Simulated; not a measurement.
**AlBFH4NOSi: inputs that go wrong**

3 inputs were typed for AlBFH4NOSi. Each is run as it stands; the log then has to tell whether the result can be used.

The runs use an electronic-structure code, Gaussian basis; the settings change from run to run.

### Step 1. The geometry

The structure was relaxed beforehand with PBE0-D4 in a triple-zeta def2 set.

10 atoms, charge 0, spin multiplicity 1.

Atoms are counted from 1 here; the program's logs count them from 0.

B1–N2 1.404 Å, B1–H7 1.203 Å, B1–H8 1.201 Å, N2–Si3 1.769 Å, N2–Al5 1.804 Å, Si3–O4 1.667 Å, Si3–Al5 2.439 Å, Si3–H9 1.482 Å, Si3–H10 1.482 Å, O4–Al5 1.719 Å, Al5–F6 1.630 Å. Angles: N2–B1–H7 120.2°, N2–B1–H8 120.1°, H7–B1–H8 119.7°, B1–N2–Si3 133.1°, B1–N2–Al5 140.8°, Si3–N2–Al5 86.1°, N2–Si3–O4 92.3°, N2–Si3–Al5 47.5°, N2–Si3–H9 113.6°, N2–Si3–H10 113.6°, O4–Si3–Al5 44.8°, O4–Si3–H9 112.7°, O4–Si3–H10 112.6°, Al5–Si3–H9 124.6°, Al5–Si3–H10 124.5°, H9–Si3–H10 110.8°, Si3–O4–Al5 92.2°, N2–Al5–Si3 46.3° and more.

### Step 2. Attempt 1

in.yaml reads:

```yaml
crystal:
  periodic: [false, false, false]
  atoms:
    - {symbol: B, position_ang: [-0.853875, -1.447114, -0.587936]}
    - {symbol: N, position_ang: [-0.267194, -0.230194, -0.206631]}
    - {symbol: Si, position_ang: [1.087209, 0.177466, 0.855309]}
    - {symbol: O, position_ang: [0.896613, 1.810747, 0.584040]}
    - {symbol: Al, position_ang: [-0.435101, 1.546410, -0.470728]}
    - {symbol: F, position_ang: [-1.390624, 2.561792, -1.314798]}
    - {symbol: H, position_ang: [-0.422596, -2.485831, -0.162335]}
    - {symbol: H, position_ang: [-1.789568, -1.455807, -1.341000]}
    - {symbol: H, position_ang: [0.864719, -0.196403, 2.272231]}
    - {symbol: H, position_ang: [2.393417, -0.332264, 0.374848]}
basis:
  gaussian: {orbitals: def2-TZVPP}
hamiltonian: {xc: {name: TPSS}, dispersion: d3bj}
output: {forces: true}
```

Command:

```bash
dft run in.yaml --threads 4 --pin off --events-out ev --progress --plain --max-ram 10444MiB
```

The log of the run:

```text
Error: YAML parse error: error: line 16 column 19: hamiltonian.xc: no functional is named "TPSS"; the names, which are not case-sensitive, are SVWN5, SPW92, PBE, PBE0, PBEsol, revPBE, revPBE0, RPBE, rPW86-PBE, HSE06, wPBEh, LC-wPBE, HISS, HF, BLYP, B3LYP, B3LYP5, BHLYP, CAM-B3LYP, r2SCAN, r2SCANh, r2SCAN0, r2SCAN50, B97, wB97, wB97X, wB97X-V, B97M-V, wB97M-V, B2PLYP, B2GP-PLYP, PBE0-DH, PBE-QIDH
  --> <input>:16:19
   |
14 | basis:
15 |   gaussian: {orbitals: def2-TZVPP}
16 | hamiltonian: {xc: {name: TPSS}, dispersion: d3bj}
   |                   ^ hamiltonian.xc: no functional is named "TPSS"; the names, which are not case-sensitive, are SVWN5, SPW92, PBE, PBE0, PBEsol, revPBE, revPBE0, RPBE, rPW86-PBE, HSE06, wPBEh, LC-wPBE, HISS, HF, BLYP, B3LYP, B3LYP5, BHLYP, CAM-B3LYP, r2SCAN, r2SCANh, r2SCAN0, r2SCAN50, B97, wB97, wB97X, wB97X-V, B97M-V, wB97M-V, B2PLYP, B2GP-PLYP, PBE0-DH, PBE-QIDH
17 | output: {forces: true}
   |
```

It took 0.05 s on 4 threads of Arm Neoverse V2, shared host.

What is wrong: Refused before any calculation. The method's name isn't one that the program takes here. Cure: name a functional that the program knows.

### Step 3. Attempt 2

in.yaml reads:

```yaml
crystal:
  periodic: [false, false, false]
  atoms:
    - {symbol: B, position_ang: [-0.819720, -1.389230, -0.564419]}
    - {symbol: N, position_ang: [-0.256506, -0.220987, -0.198366]}
    - {symbol: Si, position_ang: [1.043720, 0.170367, 0.821096]}
    - {symbol: O, position_ang: [0.860749, 1.738317, 0.560678]}
    - {symbol: Al, position_ang: [-0.417697, 1.484554, -0.451899]}
    - {symbol: F, position_ang: [-1.334999, 2.459320, -1.262206]}
    - {symbol: H, position_ang: [-0.405692, -2.386398, -0.155841]}
    - {symbol: H, position_ang: [-1.717985, -1.397575, -1.287360]}
    - {symbol: H, position_ang: [0.830130, -0.188547, 2.181342]}
    - {symbol: H, position_ang: [2.297680, -0.318974, 0.359854]}
basis:
  gaussian: {orbitals: def2-mTZVP}
hamiltonian: {xc: {name: HF}}
correlation: {active_space: {window: {electrons: 3, orbitals: 2}}}
output: {forces: true}
```

Same command.

The log of the run:

```text
Functional definition: HF
  name "HF"
  cite "Fock, Z. Phys. 61, 126 (1930) doi:10.1007/BF01340294"
  parent pbe
  exchange = exact_x
  correlation = 0
1205 factors; integrals over basis functions are off by at most 9.0e-4 eV
mean field evaluation 1: about -21407.4133 eV, gradient 5.9e1 eV
mean field evaluation 2: about -21407.4974 eV, gradient 5.9e1 eV
mean field evaluation 4: about -21413.7652 eV, gradient 3.6e0 eV
mean field evaluation 8: about -21413.8224 eV, gradient 3.3e-1 eV
mean field -21413.82277994 eV, -786.9434723525 hartree, gradient 1.0e-6 eV, S^2 0.000000; 0 other end points of the search recorded, 0 dependent functions left out
reference -21413.82277994 eV, -786.9434723525 hartree; 30, 30 occupied and 107, 107 virtual orbitals, 1205 factors
Error: 3 electrons in 2 orbitals form no window around the highest filled level of the reference
```

Run time: 0.8 s. Hardware: 4 threads of Arm Neoverse V2, shared host; peak memory 0.26 GiB.

**Diagnosis.** The run stopped with an error. The active space doesn't fit the electrons. Its coordinates are also moved off the relaxed structure. Fix: choose a window whose electrons and orbitals fit the reference.

### Step 4. Attempt 3

in.yaml reads:

```yaml
crystal:
  periodic: [false, false, false]
  atoms:
    - {symbol: B, position_ang: [-0.817919, -1.472757, -0.580739]}
    - {symbol: N, position_ang: [-0.270001, -0.242946, -0.225711]}
    - {symbol: Si, position_ang: [1.080945, 0.206991, 0.813252]}
    - {symbol: O, position_ang: [0.929189, 1.802321, 0.603795]}
    - {symbol: Al, position_ang: [-0.393119, 1.494973, -0.477171]}
    - {symbol: F, position_ang: [-1.382105, 2.522419, -1.328516]}
    - {symbol: H, position_ang: [-0.438633, -2.533416, -0.083677]}
    - {symbol: H, position_ang: [-1.769575, -1.527898, -1.280624]}
    - {symbol: H, position_ang: [0.859394, -0.215694, 2.297954]}
    - {symbol: H, position_ang: [2.398639, -0.304771, 0.378342]}
basis:
  gaussian: {orbitals: pcseg-2}
magnetization: {spin_polarized: true, initial_magnetization: 4}
hamiltonian: {xc: {name: revPBE}}
output: {forces: true}
```

Same command.

The log of the run (excerpt; [...] marks lines left out):

```text
Functional definition: revPBE
  name "revPBE"
  cite "Zhang & Yang, Phys. Rev. Lett. 80, 890 (1998) doi:10.1103/PhysRevLett.80.890"
  cite "Perdew, Burke & Ernzerhof, Phys. Rev. Lett. 77, 3865 (1996) doi:10.1103/PhysRevLett.77.3865"
[...]
1365 factors; their error is unknown
[...]
mean field -21463.35103304 eV, -788.7636020825 hartree, gradient 2.2e-5 eV, S^2 6.006457; 10 other end points of the search recorded, 0 dependent functions left out
[...]
reference -21463.35111592 eV, -788.7636051281 hartree; 32, 28 occupied and 212, 216 virtual orbitals, 1365 factors
Total energy: -21463.35111592 eV, -788.7636051281 hartree
Atom 0 at    -0.817919    -1.472757    -0.580739 Å, force     0.631786    -0.791263     0.090004 eV/Å
Atom 1 at    -0.270001    -0.242946    -0.225711 Å, force     1.000646    -2.597557     1.265532 eV/Å
Atom 2 at     1.080945     0.206991     0.813252 Å, force     0.038562     0.211837     0.938821 eV/Å
Atom 3 at     0.929189     1.802321     0.603795 Å, force     1.724487     1.026572     1.537139 eV/Å
Atom 4 at    -0.393119     1.494973    -0.477171 Å, force    -1.696043     3.876644    -2.127237 eV/Å
Atom 5 at    -1.382105     2.522419    -1.328516 Å, force    -0.666110     0.490460    -0.397568 eV/Å
Atom 6 at    -0.438633    -2.533416    -0.083677 Å, force    -0.431335    -0.651902    -0.079998 eV/Å
Atom 7 at    -1.769575    -1.527898    -1.280624 Å, force    -1.184935    -0.791934    -0.705483 eV/Å
Atom 8 at     0.859394    -0.215694     2.297954 Å, force     0.089459    -0.193073    -0.437275 eV/Å
Atom 9 at     2.398639    -0.304771     0.378342 Å, force     0.493482    -0.579784    -0.083935 eV/Å
Dipole moment:     0.522569    -0.832047     0.594716 e Å
```

Wall time 20 s (4 threads of Arm Neoverse V2, shared host); peak memory 0.56 GiB.

**Diagnosis.** It ended without an error, which proves nothing about the input. The spin is set far too high for this molecule. Its coordinates are also moved off the relaxed structure. It asks for 4 unpaired electrons; the ground state has 0. Its energy belongs to an excited spin state, not the ground state. Fix: set initial_magnetization back to that of the ground state.

### Step 5. Summary

```
attempt            level                ended                                                    cause    time
      1  TPSS/def2-TZVPP              refused  the method's name isn't one that the program takes here  0.05 s
      2    HF/def2-mTZVP  stopped by an error               the active space doesn't fit the electrons   0.8 s
      3   revPBE/pcseg-2            converged           the spin is set far too high for this molecule    20 s
```

**Reading.** 1 refused, 1 stopped by an error, 1 converged. A refusal costs next to no computing time. The dangerous case is the input that converges on a wrong geometry, charge, spin, basis or grid: often only a look at the input shows it.
